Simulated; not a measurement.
# ZrC: stress in a strained cell

ZrC is deformed so: equal xy, yz and zx engineering shear strains of -3 %. What stress and forces result, by LAPW, PAW and all-electron datasets made for the crystal?

Computed with an electronic-structure code (DFT PBE, scalar-relativistic, unless a step's input says otherwise).

## (1) Starting point

Symmetry: Fm-3m, No. 225, cubic system. The conventional cell has a = 4.700 Å, b = 4.700 Å, c = 4.700 Å, α = 90.00°, β = 90.00°, γ = 90.00°. Zr (site symmetry m-3m) has 6 C at 2.35 Å as nearest neighbours. C (site symmetry m-3m) is surrounded by 6 Zr at 2.35 Å.

As a file:

```cif
data_structure
_symmetry_space_group_name_H-M 'P 1'
_symmetry_Int_Tables_number 1
_cell_length_a 3.3237
_cell_length_b 3.3237
_cell_length_c 3.3237
_cell_angle_alpha 60.000
_cell_angle_beta 60.000
_cell_angle_gamma 60.000
_cell_volume 25.96
loop_
_atom_site_label
_atom_site_type_symbol
_atom_site_fract_x
_atom_site_fract_y
_atom_site_fract_z
_atom_site_occupancy
Zr1 Zr 0.50000 0.50000 0.50000 1
C1 C 0.00000 0.00000 0.00000 1
```

Atoms are numbered in the order of the input: Zr1, C2.

## (2) After the deformation

Space group Fm-3m before, R-3m after.

## (3) Full-potential LAPW

input.yaml

```yaml
crystal:
  lattice:
    - [-0.0705063, 2.31495685, 2.31495685]
    - [2.31495685, -0.0705063, 2.31495685]
    - [2.31495685, 2.31495685, -0.0705063]
  atoms:
    - { symbol: Zr, position: [0.5, 0.5, 0.5] }
    - { symbol: C, position: [0.0, 0.0, 0.0] }
kpoints:
  mp_grid: { grid: [15, 15, 15] }
  band_path:
    path:
      - [0.0, 0.0, 0.0]
      - [0.5, 0.5, 0.5]
      - [0.2579113083, 0.5, 0.7420886917]
      - [-0.2579113083, 0.2579113083, 0.5]
      - [0.0, 0.0, 0.5]
      - [0.0, 0.0, 0.0]
      - [-0.3789556542, 0.0, 0.3789556542]
      - [0.0, 0.3789556542, 0.6210443458]
      - [0.0, 0.5, 0.5]
    npoints: 5
scf:
  occupations: { method: fermi_dirac, width: 0.05 }
hamiltonian:
  xc: pbe
  pseudopotentials: { kind: all_electron, lapw: { basis_error: 0.00025 } }
output:
  forces: true
  stress: true
  eigenvalues: true
```

On the command line:

```bash
> dft run input.yaml --threads 1 --pin off --max-ram 3072MiB --backend cpu --events-out ev --progress --plain --runs-dir out
```

The program printed, cut to the lines that bear on the results:

```text
LAPW: plane waves up to 8.853 Å⁻¹, error target 2.5e-4 eV per atom; small_component_spin mean_spin; C in spheres of 1.053 Å, 6 of its electrons in bands, Dirac shells []; Zr in spheres of 1.298 Å, 30 of its electrons in bands, Dirac shells []
[...]
Pseudopotentials: kind: all_electron
Pseudopotential: Zr, LAPW, valence charge 30, Koelling and Harmon's equation, gaussian nucleus
Pseudopotential: C, LAPW, valence charge 6, Koelling and Harmon's equation, gaussian nucleus
Functional definition: PBE
[...]
Crystal: 2 atoms, lattice volume = 25.945 Å³
Basis set: ecut = 298.5947879712677 eV, 319 PW (Γ), exchange–correlation at level 2
Bands: 22, of which v1, the nominal top of the filled ones, is band 18 counted from 1 (17 counted from 0)
Symmetry: 12 space group operations
Space group: R-3m (ITA 166), of the structure as read, at distance tolerance 3.0e-5 Å
k-points: 344 of 3375
[...]
SCF iter   1: F=—  HF=-98967.525278 eV  |F-HF|=—  |Δ(HF+E_count)|=         —  Δρ=1.21e-1  dr2=5.53e0  ethr=1.54e-2  ⟨swp⟩=2.0  Hψ=49667  notcnv=0
[...]
the basis was enlarged: its passes take 366.3 KiB over the memory plan, 1 of 1 planned eigensolver slots
[...]
SCF iter  10: F=-98965.661334 eV  HF=-98965.661334 eV  |F-HF|=7.28e-11  |Δ(HF+E_count)|=   4.42e-8  Δρ=3.32e-6  dr2=2.77e-9  ethr=5.25e-10  ⟨swp⟩=2.0  Hψ=23422  notcnv=0
[...]
NSCF: frozen V_eff on 41 k-points
SCF converged after 10 iterations
Free energy (F): -98965.661334 eV
[...]
E sigma→0 (E₀):  -98965.660027 eV
Entropy (-TS):   -0.002614 eV (-1.307 meV/atom)
Fermi energy:    16.540935 eV
[...]
--- Forces (eV/Å), atoms counted from 1 ---
  atom   1  Zr     0.00000000     0.00000000     0.00000000
  atom   2  C     -0.00000000    -0.00000000     0.00000000
[...]
--- Stress (GPa, compression-positive) ---
        1.401577       4.377566       4.377566
        4.377566       1.401577       4.377566
        4.377566       4.377566       1.401577
  P = ⅓ Tr σ = 1.4016 GPa (14.016 kbar)
--- Band table (eV; the first three rows and the last of 344) ---
  k-point 0: bands = ["-381.3982", "-294.2810", "-294.2786", "-294.2786", "-248.0707", "-151.4465", "-151.4447", "-151.4447", "-151.4329", "-151.4329", "-31.5683", "-9.2943", "-9.2943", "-9.2486", "5.2187", "17.3847", "17.3847", "17.4131", "17.4131", "17.6478", "18.0036", "19.3714"]
[...]
```

Run time: 48 s. Hardware: 1 thread of Intel Xeon Platinum 8488C (Sapphire Rapids), shared host; peak memory 0.91 GiB.

Read from it: pressure 1.40 GPa; no gap.

## (4) Frozen-core PAW

input.yaml

```yaml
crystal:
  lattice:
    - [-0.0705063, 2.31495685, 2.31495685]
    - [2.31495685, -0.0705063, 2.31495685]
    - [2.31495685, 2.31495685, -0.0705063]
  atoms:
    - { symbol: Zr, position: [0.5, 0.5, 0.5] }
    - { symbol: C, position: [0.0, 0.0, 0.0] }
kpoints:
  mp_grid: { grid: [15, 15, 15] }
scf:
  occupations: { method: fermi_dirac, width: 0.05 }
hamiltonian:
  xc: pbe
  pseudopotentials: { kind: paw }
output:
  forces: true
  stress: true
  eigenvalues: true
  efg: { contact_densities: true }
```

On the command line:

```bash
> dft run input.yaml --threads 1 --pin off --max-ram 3072MiB --backend cpu --events-out ev --progress --plain --runs-dir out
```

The program printed, cut to the lines that bear on the results:

```text
Zr: output.efg is read without spin–orbit coupling, which moves field gradients at and beside such atoms by some per cent and up to a factor of two; PAW files take it under magnetization.noncollinear and magnetization.spin_orbit
[...]
Pseudopotentials: kind: paw
Pseudopotential: Zr, paw, valence charge 12, recommended cutoff 420 eV (normal)
Pseudopotential: C, paw, valence charge 4, recommended cutoff 420 eV (normal)
[... 1 set-up line as earlier in the session ...]
[...]
Crystal: 2 atoms, lattice volume = 25.945 Å³
Basis set: ecut = 420 eV, 525 PW (Γ), exchange–correlation on 48×48×48 points (8 copies of the dense FFT grid, shifted against one another)
Bands: 12, of which v1, the nominal top of the filled ones, is band 8 counted from 1 (7 counted from 0)
[... 2 set-up lines as earlier in the session ...]
k-points: 344 of 3375
[...]
Fermi energy:    14.887613 eV
[...]
--- Forces (eV/Å), atoms counted from 1 ---
  atom   1  Zr    -0.00000000    -0.00000000     0.00000000
  atom   2  C      0.00000000     0.00000000    -0.00000000
[...]
--- Stress (GPa, compression-positive) ---
        1.339659       4.380681       4.380681
        4.380681       1.339659       4.380681
        4.380681       4.380681       1.339659
  P = ⅓ Tr σ = 1.3397 GPa (13.397 kbar)
--- PAW observables at the nuclei: V_zz in 10²¹ V/m², potentials from the cell's mean, atoms counted from 1 ---
  atom   1  Zr V_zz =    +0.525674   η = 0.0000   by run symmetry: allowed
            electrostatic potential = -5929.917088 V   contact ρ = 490519.911823 e/Å³
  atom   2  C  V_zz =    +0.123816   η = 0.0000   by run symmetry: allowed
            electrostatic potential = -423.624827 V   contact ρ = 869.791501 e/Å³
--- Band table (eV; the first three rows and the last of 344) ---
  k-point 0: bands = ["-33.2223", "-10.9475", "-10.9475", "-10.9019", "3.5647", "15.7311", "15.7311", "15.7602", "15.7602", "15.9948", "16.3506", "17.7191"]
[...]
```

Run time: 5.5 s. Hardware: 1 thread of Intel Xeon Platinum 8488C (Sapphire Rapids), shared host; peak memory 0.48 GiB.

This run gives: pressure 1.34 GPa; no gap; Vzz Zr1 0.53 (η = 0.00), C2 0.12 (η = 0.00) (10²¹ V/m²).

## (5) All-electron PAW on datasets made for the crystal

Changes to input.yaml since step 4:

```diff
@@ -14,3 +14,3 @@
   xc: pbe
-  pseudopotentials: { kind: paw }
+  pseudopotentials: { kind: all_electron, datasets: crystal }
 output:
```

On the command line:

```bash
> dft run input.yaml --threads 1 --pin off --max-ram 3072MiB --backend cpu --events-out ev --progress --plain --runs-dir out
```

The program printed, cut to the lines that bear on the results:

```text
[...]
Zr: output.efg is read without spin–orbit coupling, which moves field gradients at and beside such atoms by some per cent and up to a factor of two; PAW files take it under magnetization.noncollinear and magnetization.spin_orbit
[...]
[... 1 set-up line as earlier in the session ...]
Pseudopotential: Zr, paw, valence charge 12, recommended cutoff 280 eV (normal), Koelling and Harmon's equation, gaussian nucleus
Pseudopotential: C, paw, valence charge 4, recommended cutoff 280 eV (normal), Koelling and Harmon's equation, gaussian nucleus
[... 1 set-up line as earlier in the session ...]
[...]
Crystal: 2 atoms, lattice volume = 25.945 Å³
Basis set: ecut = 280 eV, 283 PW (Γ), exchange–correlation on 36×36×36 points (8 copies of the dense FFT grid, shifted against one another)
Bands: 12, of which v1, the nominal top of the filled ones, is band 8 counted from 1 (7 counted from 0)
[... 1 set-up line as earlier in the session ...]
[...]
--- Forces (eV/Å), atoms counted from 1 ---
  atom   1  Zr     0.00000000    -0.00000000     0.00000000
  atom   2  C      0.00000000     0.00000000     0.00000000
[...]
--- Stress (GPa, compression-positive) ---
        1.402837       4.377580       4.377580
        4.377580       1.402837       4.377580
        4.377580       4.377580       1.402837
  P = ⅓ Tr σ = 1.4028 GPa (14.028 kbar)
--- PAW observables at the nuclei: V_zz in 10²¹ V/m², potentials from the cell's mean, atoms counted from 1 ---
  atom   1  Zr V_zz =    +0.532828   η = 0.0000   by run symmetry: allowed
            electrostatic potential = -5929.875764 V   contact ρ = 490586.753090 e/Å³
  atom   2  C  V_zz =    +0.130775   η = 0.0000   by run symmetry: allowed
            electrostatic potential = -423.662643 V   contact ρ = 869.939377 e/Å³
--- Band table (eV; the first three rows and the last of 344) ---
  k-point 0: bands = ["-31.5683", "-9.2943", "-9.2943", "-9.2486", "5.2188", "17.3847", "17.3847", "17.4130", "17.4130", "17.6478"]
[...]
```

It took 19 s on 1 thread of Intel Xeon Platinum 8488C (Sapphire Rapids), shared host; peak memory 0.69 GiB.

This run gives: pressure 1.40 GPa; no gap; Vzz Zr1 0.53 (η = 0.00), C2 0.13 (η = 0.00) (10²¹ V/m²).

## (6) Stress and forces compared

Stress (GPa, compression positive):

| method | xx | yy | zz | yz | xz | xy |
| --- | --- | --- | --- | --- | --- | --- |
| LAPW | 1.40 | 1.40 | 1.40 | 4.38 | 4.38 | 4.38 |
| PAW | 1.34 | 1.34 | 1.34 | 4.38 | 4.38 | 4.38 |
| crystal datasets | 1.40 | 1.40 | 1.40 | 4.38 | 4.38 | 4.38 |

| method | pressure (GPa) | Vzz Zr1 (10²¹ V/m²) | Vzz C2 (10²¹ V/m²) | SCF cycles, all passes |
| --- | --- | --- | --- | --- |
| LAPW | 1.40 | – | – | 10 |
| PAW | 1.34 | 0.53 | 0.12 | 6 |
| crystal datasets | 1.40 | 0.53 | 0.13 | 8 |

## (7) Summary of results

| quantity | value |
| --- | --- |
| pressure | LAPW 1.40, PAW 1.34, crystal datasets 1.40 GPa |
| largest shear or deviatoric stress (LAPW) | 4.38 GPa |

In words: The largest part of the stress beyond the pressure is 4.38 GPa in size; the atoms are carried along and not relaxed. No run of the undeformed cell stands beside it, so the pressure holds what the given cell had before the change. PAW: stress within 0.06 GPa of LAPW. Crystal datasets: stress within 0.01 GPa of LAPW.
